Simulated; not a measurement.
# ZrB4C2: from a guess to a relaxed structure, part 3 of 4

Where does this trial cell of ZrB4C2 go when cell and atoms are let free?

DFT PBE, scalar-relativistic, plane waves, PAW.

### Step 5. Final relaxation

The end of the coarse run is made exact in the group found at a tolerance of 0.06 Å and reduced to its primitive cell.

Contents of input.yaml:

```yaml
crystal:
  lattice:
    - [-2.6504033389, 2.6504033389, 2.2265914737]
    - [2.6504033389, -2.6504033389, 2.2265914737]
    - [2.6504033389, 2.6504033389, -2.2265914737]
  atoms:
    - { symbol: Zr, position: [0.0, 0.0, 0.0] }
    - { symbol: B, position: [0.3344338365, 0.3344338365, 0.668867673] }
    - { symbol: B, position: [0.6655661635, 0.3344338365, 0.0] }
    - { symbol: B, position: [0.3344338365, 0.6655661635, 0.0] }
    - { symbol: B, position: [0.6655661635, 0.6655661635, 0.331132327] }
    - { symbol: C, position: [0.25, 0.75, 0.5] }
    - { symbol: C, position: [0.75, 0.25, 0.5] }
basis:
  ecutwfc: 420
kpoints:
  mp_grid: { grid: [12, 12, 12] }
hamiltonian:
  xc: pbe
scf:
  occupations: { method: gaussian, width: 0.1 }
output:
  forces: true
  stress: true
  eigenvalues: true
  write_density: true
  write_potential: true
  elf: true
  volumetric_format: npy
relax:
  adjacent_minimum: "off"
  f_tol: 0.01
  max_steps: 80
  cell: { stress_tol: 0.05 }
```

The run is started by

```
dft run input.yaml --threads 1 --pin off --max-ram 2048MiB --backend cpu --events-out ev --progress --plain --runs-dir out
```

Log:

```text
Warning: RAYON_NUM_THREADS=1 ignored (pool sized by the plan → 1); use --threads N
Engine: dft, x86_64-unknown-linux-gnu
Pseudopotentials: kind: paw
Pseudopotential: Zr, paw, valence charge 12, recommended cutoff 420 eV (normal), Zr.paw
Pseudopotential: B, paw, valence charge 3, recommended cutoff 420 eV (normal), B.paw
Pseudopotential: C, paw, valence charge 4, recommended cutoff 420 eV (normal), C.paw
Functional definition: PBE
  parameter kappa = 0.804
  parameter beta = 0.06672455060314922
  exchange = pbe_x(kappa = kappa, mu = beta*pi^2/3)
  correlation = pbe_c(beta = beta)
Crystal: 7 atoms, lattice volume = 62.564 Å³
Basis set: ecut = 420 eV, 1247 PW (Γ), exchange–correlation on 60×60×60 points (8 copies of the dense FFT grid, shifted against one another)
Bands: 23, of which v1, the nominal top of the filled ones, is band 16 counted from 1 (15 counted from 0)
Symmetry: 16 space group operations
Space group: I4/mmm (ITA 139), of the structure as read, at distance tolerance 4.0e-5 Å
k-points: 163 of 1728
Non-local potential: Zr, projectors of the file, l = 0: 3, l = 1: 2, l = 2: 2, l = 3: 2
Non-local potential: B, projectors of the file, l = 0: 2, l = 1: 2, l = 2: 1
Non-local potential: C, projectors of the file, l = 0: 2, l = 1: 2, l = 2: 1
PAW form: soft (Blöchl's): semilocal exchange-correlation on the pseudo side does not see the compensation charge
PAW one-centre angular grid: Zr, 590 points (default); XC on 64 Gauss nodes
PAW one-centre angular grid: B, 110 points (default); XC on 64 Gauss nodes
PAW one-centre angular grid: C, 110 points (default); XC on 64 Gauss nodes
Initial density: superposition of atomic densities (neutral atoms: chi_scale 0, normalization atom), corrected by the library's trained network
Initial wavefunctions: pseudopotential atomic-orbital guess
Functional: x = pbe(κ = 0.804, μ = 0.2195149727645171), c = pbe(β = 0.06672455060314922)
SCF iter   1: F=—  HF=-5297.076572 eV  |F-HF|=—  |Δ(HF+E_count)|=         —  Δρ=4.49e-3  dr2=1.50e-2  ethr=1.77e-3  ⟨swp⟩=4.3  Hψ=16126  notcnv=0
preconditioner: auto → Kerker (q_TF=auto, 2.440 Å⁻¹)  [metal: Δε(μ)=0.005 eV  Ē_g=8.216 eV  σ=0.100 eV  W_gap=0.03  n_scr=16 (ndim 8)  ℏωp=23.0 eV  f_vac=0.000  D(μ)=2.81/eV (n_scr^D=18)]
SCF iter   2: F=—  HF=-5297.075437 eV  |F-HF|=—  |Δ(HF+E_count)|=   1.13e-3  Δρ=2.63e-3  dr2=5.37e-3  ethr=4.69e-5  ⟨swp⟩=1.0  Hψ=5054  notcnv=0
SCF iter   3: F=—  HF=-5297.075001 eV  |F-HF|=—  |Δ(HF+E_count)|=   4.37e-4  Δρ=2.84e-4  dr2=3.60e-5  ethr=1.68e-5  ⟨swp⟩=2.6  Hψ=5085  notcnv=0
SCF iter   4: F=—  HF=-5297.075005 eV  |F-HF|=—  |Δ(HF+E_count)|=   4.29e-6  Δρ=5.37e-5  dr2=1.21e-6  ethr=1.12e-7  ⟨swp⟩=2.5  Hψ=5881  notcnv=0
iter 5 did not close the SCF: its close was put off for the readings that it lacked (scf_convergence_deferred on its scf_iter line)
SCF iter   5: F=-5297.075005 eV  HF=-5297.075005 eV  |F-HF|=4.48e-9  |Δ(HF+E_count)|=   1.46e-7  Δρ=1.14e-5  dr2=4.62e-8  ethr=3.78e-9  ⟨swp⟩=2.3  Hψ=6030  notcnv=0
SCF iter   6: F=-5297.075005 eV  HF=-5297.075005 eV  |F-HF|=6.91e-11  |Δ(HF+E_count)|=   1.02e-8  Δρ=1.73e-6  dr2=1.24e-9  ethr=1.44e-10  ⟨swp⟩=8.6  Hψ=22342  notcnv=0
SCF 1 converged in 6 iterations: F = -5297.075005 eV  dr2 = 1.24e-9
relax step   1: F+E_penalty+E_count = -5297.07500502 eV  Δ(F+E_penalty+E_count) = +0.000e0 eV  max|allowed force component| = 1.582e-3 eV/Å  Δτ_max = 0.0000 Å  P = -0.683 GPa  Ω = 62.564 Å³  (6 SCF iters, dr2 threshold 1.00e-7 eV, accepted)
Crystal: 7 atoms, lattice volume = 62.291 Å³
Basis set: ecut = 420 eV, 1239 PW (Γ), exchange–correlation on 60×60×60 points (8 copies of the dense FFT grid, shifted against one another)
Initial density: handed on by an earlier stage of this run
Initial wavefunctions: those handed on with the density
iter 1 solved again at ethr=3.41e-6 eV; its pass at ethr=3.10e-3 eV (dr2=1.09e-3 eV) is discarded
SCF iter   1: F=—  HF=-5297.076691 eV  |F-HF|=—  |Δ(HF+E_count)|=         —  Δρ=8.43e-4  dr2=1.10e-3  ethr=3.41e-6  ⟨swp⟩=1.4  Hψ=17597  notcnv=0
preconditioner: auto → Kerker (q_TF=auto, 2.442 Å⁻¹)  [metal: Δε(μ)=0.009 eV  Ē_g=8.238 eV  σ=0.100 eV  W_gap=0.05  n_scr=16 (ndim 8)  ℏωp=23.0 eV  f_vac=0.000  D(μ)=2.86/eV (n_scr^D=18)]
SCF iter   2: F=—  HF=-5297.076529 eV  |F-HF|=—  |Δ(HF+E_count)|=   1.62e-4  Δρ=4.73e-4  dr2=3.64e-4  ethr=3.41e-6  ⟨swp⟩=1.0  Hψ=3749  notcnv=0
SCF iter   3: F=—  HF=-5297.076447 eV  |F-HF|=—  |Δ(HF+E_count)|=   8.14e-5  Δρ=6.00e-5  dr2=1.79e-6  ethr=1.14e-6  ⟨swp⟩=2.4  Hψ=4917  notcnv=0
iter 4 did not close the SCF: its close was put off for the readings that it lacked (scf_convergence_deferred on its scf_iter line)
SCF iter   4: F=-5297.076447 eV  HF=-5297.076447 eV  |F-HF|=4.01e-9  |Δ(HF+E_count)|=   3.46e-7  Δρ=7.93e-6  dr2=3.19e-8  ethr=5.61e-9  ⟨swp⟩=2.2  Hψ=5690  notcnv=0
iter 5 did not close the SCF: its close was put off for the readings that it lacked (scf_convergence_deferred on its scf_iter line)
SCF iter   5: F=-5297.076447 eV  HF=-5297.076447 eV  |F-HF|=1.94e-10  |Δ(HF+E_count)|=  9.36e-10  Δρ=1.35e-6  dr2=7.17e-10  ethr=9.96e-11  ⟨swp⟩=2.4  Hψ=6185  notcnv=0
SCF iter   6: F=-5297.076447 eV  HF=-5297.076447 eV  |F-HF|=9.09e-13  |Δ(HF+E_count)|=  2.63e-10  Δρ=2.35e-7  dr2=2.78e-11  ethr=2.24e-12  ⟨swp⟩=4.1  Hψ=18043  notcnv=0
SCF 2 converged in 6 iterations: F = -5297.076447 eV  dr2 = 2.78e-11
relax step   2: F+E_penalty+E_count = -5297.07644690 eV  Δ(F+E_penalty+E_count) = -1.442e-3 eV  max|allowed force component| = 2.710e-3 eV/Å  Δτ_max = 0.0005 Å  P = -0.011 GPa  Ω = 62.291 Å³  energy of the carried Pulay correction = +5.170e-4 eV  (6 SCF iters, dr2 threshold 7.00e-7 eV, accepted)
Crystal: 7 atoms, lattice volume = 62.253 Å³
iter 1 solved again at ethr=7.93e-7 eV; its pass at ethr=3.10e-3 eV (dr2=2.54e-4 eV) is discarded
SCF iter   1: F=—  HF=-5297.076722 eV  |F-HF|=—  |Δ(HF+E_count)|=         —  Δρ=4.65e-4  dr2=2.63e-4  ethr=7.93e-7  ⟨swp⟩=2.8  Hψ=19967  notcnv=0
preconditioner: auto → Kerker (q_TF=auto, 2.442 Å⁻¹)  [metal: Δε(μ)=0.007 eV  Ē_g=8.242 eV  σ=0.100 eV  W_gap=0.04  n_scr=16 (ndim 8)  ℏωp=23.1 eV  f_vac=0.000  D(μ)=2.86/eV (n_scr^D=18)]
SCF iter   2: F=—  HF=-5297.076679 eV  |F-HF|=—  |Δ(HF+E_count)|=   4.34e-5  Δρ=2.58e-4  dr2=8.39e-5  ethr=7.93e-7  ⟨swp⟩=1.0  Hψ=3749  notcnv=0
SCF iter   3: F=—  HF=-5297.076657 eV  |F-HF|=—  |Δ(HF+E_count)|=   2.16e-5  Δρ=3.07e-5  dr2=7.13e-7  ethr=2.62e-7  ⟨swp⟩=2.4  Hψ=5116  notcnv=0
iter 4 did not close the SCF: its close was put off for the readings that it lacked (scf_convergence_deferred on its scf_iter line)
SCF iter   4: F=-5297.076657 eV  HF=-5297.076657 eV  |F-HF|=1.60e-8  |Δ(HF+E_count)|=   1.50e-7  Δρ=6.82e-6  dr2=2.91e-8  ethr=2.23e-9  ⟨swp⟩=2.8  Hψ=6045  notcnv=0
iter 5 did not close the SCF: its close was put off for the readings that it lacked (scf_convergence_deferred on its scf_iter line)
SCF iter   5: F=-5297.076657 eV  HF=-5297.076657 eV  |F-HF|=4.18e-11  |Δ(HF+E_count)|=   4.70e-9  Δρ=6.64e-7  dr2=1.83e-10  ethr=9.09e-11  ⟨swp⟩=2.6  Hψ=5161  notcnv=0
SCF iter   6: F=-5297.076657 eV  HF=-5297.076657 eV  |F-HF|=1.82e-12  |Δ(HF+E_count)|=  4.55e-11  Δρ=1.12e-7  dr2=6.54e-12  ethr=1.00e-12  ⟨swp⟩=4.3  Hψ=16615  notcnv=0
SCF 3 converged in 6 iterations: F = -5297.076657 eV  dr2 = 6.54e-12
relax step   3: F+E_penalty+E_count = -5297.07665724 eV  Δ(F+E_penalty+E_count) = -2.103e-4 eV  max|allowed force component| = 6.448e-3 eV/Å  Δτ_max = 0.0004 Å  P = +0.074 GPa  Ω = 62.253 Å³  energy of the carried Pulay correction = +5.881e-4 eV  (6 SCF iters, dr2 threshold 1.87e-7 eV, accepted)
[... 11 lines left out ...]
relax step   4: F+E_penalty+E_count = -5297.07659393 eV  Δ(F+E_penalty+E_count) = +6.331e-5 eV  max|allowed force component| = 2.094e-2 eV/Å  Δτ_max = 0.0018 Å  P = -0.048 GPa  Ω = 62.254 Å³  energy of the carried Pulay correction = +5.863e-4 eV  (6 SCF iters, rejected (line search))
[... 11 lines left out ...]
relax step   5: F+E_penalty+E_count = -5297.07665865 eV  Δ(F+E_penalty+E_count) = -1.410e-6 eV  max|allowed force component| = 9.688e-4 eV/Å  Δτ_max = 0.0003 Å  P = +0.017 GPa  Ω = 62.265 Å³  energy of the carried Pulay correction = +5.658e-4 eV  (6 SCF iters, accepted)
[... 16 lines left out ...]
relax step   6: F+E_penalty+E_count = -5297.07610487 eV  Δ(F+E_penalty+E_count) = +5.538e-4 eV  max|allowed force component| = 1.010e-3 eV/Å  Δτ_max = 0.0000 Å  P = +0.005 GPa  Ω = 62.265 Å³  stress off target by 7.13e-2 GPa  SCF on the basis re-selected at this cell (its energy is not comparable with the rows above)  (8 SCF iters)
[... 13 lines left out ...]
relax step   7: F+E_penalty+E_count = -5297.07612738 eV  Δ(F+E_penalty+E_count) = -2.252e-5 eV  max|allowed force component| = 8.753e-6 eV/Å  Δτ_max = 0.0000 Å  P = +0.000 GPa  Ω = 62.261 Å³  energy of the carried Pulay correction = +8.231e-6 eV  (6 SCF iters, accepted)
iter 1 solved again at ethr=6.69e-9 eV; its pass at ethr=3.10e-3 eV (dr2=2.14e-6 eV) is discarded
SCF iter   1: F=—  HF=-5297.076130 eV  |F-HF|=—  |Δ(HF+E_count)|=         —  Δρ=2.80e-6  dr2=3.49e-10  ethr=6.69e-9  ⟨swp⟩=3.4  Hψ=26826  notcnv=0
preconditioner: auto → Kerker (q_TF=auto, 2.442 Å⁻¹)  [metal: Δε(μ)=0.007 eV  Ē_g=8.241 eV  σ=0.100 eV  W_gap=0.04  n_scr=16 (ndim 8)  ℏωp=23.1 eV  f_vac=0.000  D(μ)=2.87/eV (n_scr^D=18)]
SCF iter   2: F=—  HF=-5297.076132 eV  |F-HF|=—  |Δ(HF+E_count)|=   1.91e-6  Δρ=1.47e-6  dr2=9.39e-11  ethr=1.09e-12  ⟨swp⟩=2.7  Hψ=6860  notcnv=0
iter 3 did not close the SCF: its close was put off for the readings that it lacked (scf_convergence_deferred on its scf_iter line)
SCF iter   3: F=-5297.076132 eV  HF=-5297.076132 eV  |F-HF|=1.09e-11  |Δ(HF+E_count)|=   1.83e-9  Δρ=1.40e-7  dr2=2.36e-12  ethr=1.00e-12  ⟨swp⟩=2.0  Hψ=5722  notcnv=0
iter 4 did not close the SCF: its close was put off for the readings that it lacked (scf_convergence_deferred on its scf_iter line)
SCF iter   4: F=-5297.076132 eV  HF=-5297.076132 eV  |F-HF|=9.09e-13  |Δ(HF+E_count)|=  9.09e-12  Δρ=3.14e-8  dr2=3.26e-13  ethr=1.00e-12  ⟨swp⟩=1.0  Hψ=3749  notcnv=0
iter 5 did not close the SCF: its close was put off for the readings that it lacked (scf_convergence_deferred on its scf_iter line)
SCF iter   5: F=-5297.076132 eV  HF=-5297.076132 eV  |F-HF|=0.00e0  |Δ(HF+E_count)|=  9.09e-13  Δρ=2.84e-9  dr2=2.97e-15  ethr=1.00e-12  ⟨swp⟩=1.0  Hψ=3749  notcnv=0
iter 6 did not close the SCF: its close was put off for the readings that it lacked (scf_convergence_deferred on its scf_iter line)
SCF iter   6: F=-5297.076132 eV  HF=-5297.076132 eV  |F-HF|=9.09e-13  |Δ(HF+E_count)|=  9.09e-13  Δρ=3.73e-10  dr2=1.19e-16  ethr=1.00e-12  ⟨swp⟩=1.0  Hψ=3749  notcnv=0
SCF iter   7: F=-5297.076132 eV  HF=-5297.076132 eV  |F-HF|=2.73e-12  |Δ(HF+E_count)|=  2.73e-12  Δρ=1.21e-10  dr2=8.88e-18  ethr=1.00e-12  ⟨swp⟩=2.3  Hψ=10353  notcnv=0
SCF 8 converged in 7 iterations: F = -5297.076132 eV  dr2 = 8.88e-18
relax step   8: F+E_penalty+E_count = -5297.07613205 eV  Δ(F+E_penalty+E_count) = -4.663e-6 eV  max|allowed force component| = 4.034e-6 eV/Å  Δτ_max = 0.0000 Å  P = +0.000 GPa  Ω = 62.261 Å³  stress off target by 4.09e-3 GPa  SCF on the basis re-selected at this cell (its energy is not comparable with the rows above)  (7 SCF iters)
basis re-selected at this cell: Δ(F+E_penalty+E_count) = -4.663e-6 eV, ΔP = -0.000 GPa vs the last step (what re-selecting the basis moved, of the pressure what is left beyond the Pulay correction that the steps carried, after the strain that the cell walked since its last selection, with what the two solves' SCF thresholds leave and, on support functions, any second-order correction that the steps lacked; it is no measure of the basis error at this ecutwfc). This SCF's stress stands 4.09e-3 GPa from its target on what of the cell is left free (relax.cell.stress_tol is 5.00e-2 GPa) and its largest allowed force component is 4.03e-6 eV/Å (relax.f_tol is 1.00e-2 eV/Å): within both
SCF converged after 7 iterations
Free energy (F): -5297.076132 eV
Harris-Foulkes:  -5297.076132 eV  (|F-HF|=2.73e-12)
Internal energy: -5297.061795 eV  (E = F + TS)
E sigma→0 (E₀):  -5297.068964 eV
Entropy (-TS):   -0.014337 eV (-2.048 meV/atom)
Fermi energy:    12.513994 eV
--- Per-component energies (eV) ---
  E_band       = 2.131497
  E_kinetic    = 674.742749
  E_local      = -738.857554  (includes V_loc(G=0)·N_el)
  E_nonlocal   = 186.071967
  E_hartree    = 217.610393
  E_xc         = -381.668521
  E_vxc        = -456.688319  (∫ρ·V_xc dr)
  E_paw        = -3462.033480  (= ΣΔE_a)
  E_vpaw       = -98.358146  (= ΣTr[D̂ρ^β])
  E_aug_tail   = 0.000016  (compensation charges beyond the density's cutoff)
  E_ewald      = -1792.927364
  E_smearing   = -0.014337  (= −TS)
  E_closure    = 0.000000  (closes the sum)
  Σ components = -5297.076132   (vs F -5297.076132, Δ=0.00e0)
--- Forces (eV/Å), atoms counted from 1 ---
  atom   1  Zr     0.00000000     0.00000000    -0.00000000
  atom   2  B      0.00000403     0.00000403     0.00000000
  atom   3  B      0.00000403    -0.00000403     0.00000000
  atom   4  B     -0.00000403     0.00000403     0.00000000
  atom   5  B     -0.00000403    -0.00000403     0.00000000
  atom   6  C     -0.00000000    -0.00000000     0.00000000
  atom   7  C     -0.00000000    -0.00000000     0.00000000
  max |Σ_I F_I| component: 5.20e-18 eV/Å
--- Stress (GPa, compression-positive) ---
        0.002279       0.000000       0.000000
        0.000000       0.002279       0.000000
        0.000000       0.000000      -0.004091
  P = ⅓ Tr σ = 0.0002 GPa (0.002 kbar)
--- Band table (eV; the first three rows and the last of 163) ---
  k-point 0: bands = ["-36.0370", "-14.2013", "-14.1861", "-14.1861", "-2.8725", "3.2021", "4.7939", "5.4197", "5.4197", "5.4964", "6.7935", "7.0011", "7.0011", "11.1380", "11.4006", "11.4006", "12.0163", "12.8768", "15.5191", "15.5191", "16.2414", "16.2414", "16.6655"]
  k-point 1: bands = ["-36.0369", "-14.2026", "-14.1916", "-14.1857", "-2.8103", "2.9568", "4.6466", "5.2140", "5.3626", "5.7210", "7.0375", "7.2205", "7.2539", "10.4127", "11.2439", "12.0394", "12.1454", "12.9809", "15.2623", "15.6140", "16.0891", "16.2038", "16.6876"]
  k-point 2: bands = ["-36.0365", "-14.2066", "-14.2064", "-14.1848", "-2.6277", "2.3691", "4.3383", "5.0203", "5.3603", "5.9563", "7.1387", "7.8762", "8.1663", "9.7152", "10.9570", "12.1021", "12.6887", "13.1231", "14.9293", "15.6366", "15.9131", "16.1119", "16.6902"]
  k-point 162: bands = ["-36.0326", "-14.2453", "-14.2453", "-14.2439", "-0.9278", "0.8945", "3.1958", "3.2002", "3.2002", "6.0700", "10.3019", "10.3019", "11.5091", "11.9471", "11.9471", "12.2220", "13.6058", "13.9082", "14.4686", "15.2425", "15.2425", "15.9939", "16.4351"]
--- Relaxed structure (6 steps of the walk, 5 accepted, 2 SCFs on fresh bases) ---
  F+E_penalty+E_count = -5297.07613205 eV   max|allowed force component| = 4.034e-6 eV/Å   (the final SCF, on the basis selected at the relaxed cell)
  cell:  # Å, volume = 62.2606 Å³
    - [-2.6514979704719317, 2.6514979704719317, 2.213965405278205]
    - [2.6514979704719317, -2.6514979704719317, 2.213965405278205]
    - [2.6514979704719317, 2.6514979704719317, -2.213965405278205]
  atoms:
    - { symbol: Zr, position: [4.382899643070994e-21, 4.4742100523016215e-21, 8.857109695372617e-21] }
    - { symbol: B, position: [0.3343861947973571, 0.3343861947973571, 0.6687723895947142] }
    - { symbol: B, position: [0.665613805202643, 0.334386194797357, 0.0] }
    - { symbol: B, position: [0.334386194797357, 0.665613805202643, 0.0] }
    - { symbol: B, position: [0.665613805202643, 0.665613805202643, 0.33122761040528603] }
    - { symbol: C, position: [0.25000000000000006, 0.7499999999999999, 0.49999999999999994] }
    - { symbol: C, position: [0.7499999999999999, 0.25000000000000006, 0.49999999999999994] }
```

It took 2.9 min on 1 thread of Intel Xeon Platinum 8488C (Sapphire Rapids), shared host; peak memory 0.55 GiB.

The steps of the relaxation:

| step | energy from step 1 (eV/cell) | largest force component (eV/Å) | pressure (GPa) | volume (Å³) |
| --- | --- | --- | --- | --- |
| 1 | 0.0000 | 0.0016 | -0.68 | 62.56 |
| 2 | -0.0014 | 0.0027 | -0.01 | 62.29 |
| 3 | -0.0017 | 0.0064 | 0.07 | 62.25 |
| 4 | -0.0016 | 0.0209 | -0.05 | 62.25 |
| 5 | -0.0017 | 0.0010 | 0.02 | 62.27 |
| 6 | -0.0011 | 0.0010 | 0.00 | 62.27 |
| 7 | -0.0011 | 0.0000 | 0.00 | 62.26 |
| 8 | -0.0011 | 0.0000 | 0.00 | 62.26 |

Step 1 is the start. Steps 6, 8 each repeat the geometry before them on a plane-wave basis chosen anew, so the energy can jump there without any move. Step 4 was tried and not accepted.

Lengths and angles in the start's conventional setting:

|  | before | after | change |
| --- | --- | --- | --- |
| a (Å) | 5.301 | 5.303 | 0.0 % |
| b (Å) | 5.301 | 5.303 | 0.0 % |
| c (Å) | 4.453 | 4.428 | -0.6 % |
| volume (Å³/atom) | 8.94 | 8.89 | -0.5 % |
| shortest distance (Å) | 1.755 | 1.756 | +0.1 % |
| space group (0.01 Å) | I4/mmm | I4/mmm | same |

The run keeps the 16 symmetry operations of the start, so it could not have lowered the symmetry.

Axes a, b and c in the maps are those of this run's conventional cell (a, b, c = 5.303, 5.303, 4.428 Å).

Density in a lattice plane of the grid's cell (edges 5.30 and 5.30 Å, at 0.000 of the third edge), which holds Zr and B.

Ten even steps from ' ' (0.16 e/Å³) to '@' (3.95 e/Å³):
```
@@@@@@++..                              ..++@@@@
%%##++--..                              ..--++##
----::..                                  ..::--
                                                
            ..........................          
            ..    ..............    ..          
            ..      ..........      ..          
            ..........................          
            ..........      ..........          
            ..........      ..........          
            ..........      ..........          
            ..........................          
            ..      ..........      ..          
            ..    ..............    ..          
            ..........................          
                                                
----::..                                  ..::--
%%##++--..                              ..--++##
@@@@@@++..                              ..++@@@@
**%%@@**::                              ::**@@%%
```
Columns run along the first of these edges and rows up along the second, over one cell in 24 and 20 even steps from the bottom left corner. Atoms in the plane (fractional): Zr at (0.00, 0.00), B at (0.33, 0.33), B at (0.33, 0.67), B at (0.67, 0.33), B at (0.67, 0.67).

ELF in the same plane.

Values, 12 rows by 12 columns:
```
0.68 0.81 0.42 0.19 0.24 0.22 0.23 0.22 0.24 0.19 0.42 0.81
0.50 0.42 0.37 0.65 0.54 0.32 0.25 0.33 0.54 0.65 0.37 0.42
0.08 0.19 0.65 0.71 0.32 0.54 0.71 0.54 0.32 0.71 0.65 0.19
0.18 0.24 0.54 0.32 0.00 0.46 0.86 0.46 0.00 0.32 0.54 0.24
0.28 0.22 0.32 0.54 0.46 0.54 0.57 0.54 0.46 0.54 0.33 0.22
0.33 0.23 0.25 0.71 0.86 0.57 0.25 0.57 0.86 0.71 0.25 0.23
0.28 0.22 0.33 0.54 0.46 0.54 0.57 0.54 0.46 0.54 0.32 0.22
0.18 0.24 0.54 0.32 0.00 0.46 0.86 0.46 0.00 0.32 0.54 0.24
0.08 0.19 0.65 0.71 0.32 0.54 0.71 0.54 0.32 0.71 0.65 0.19
0.50 0.42 0.37 0.65 0.54 0.33 0.25 0.32 0.54 0.65 0.37 0.42
0.68 0.81 0.42 0.19 0.24 0.22 0.23 0.22 0.24 0.19 0.42 0.81
0.00 0.68 0.50 0.08 0.18 0.28 0.33 0.28 0.18 0.08 0.50 0.68
```
Columns run along the first of these edges and rows up along the second, over one cell in 12 and 12 even steps from the bottom left corner. Atoms in the plane (fractional): Zr at (0.00, 0.00), B at (0.33, 0.33), B at (0.33, 0.67), B at (0.67, 0.33), B at (0.67, 0.67).

Both are smooth fields of the valence electrons: close to the nuclei they are not physical.

The highest ELF values outside the cores: 0.87 on the B–B line, 0.9 Å from B; 0.82 in the shell around B, 0.8 Å from B; 0.81 in the shell around C, 0.6 Å from C.

(Part 3 of 4 ends here.)
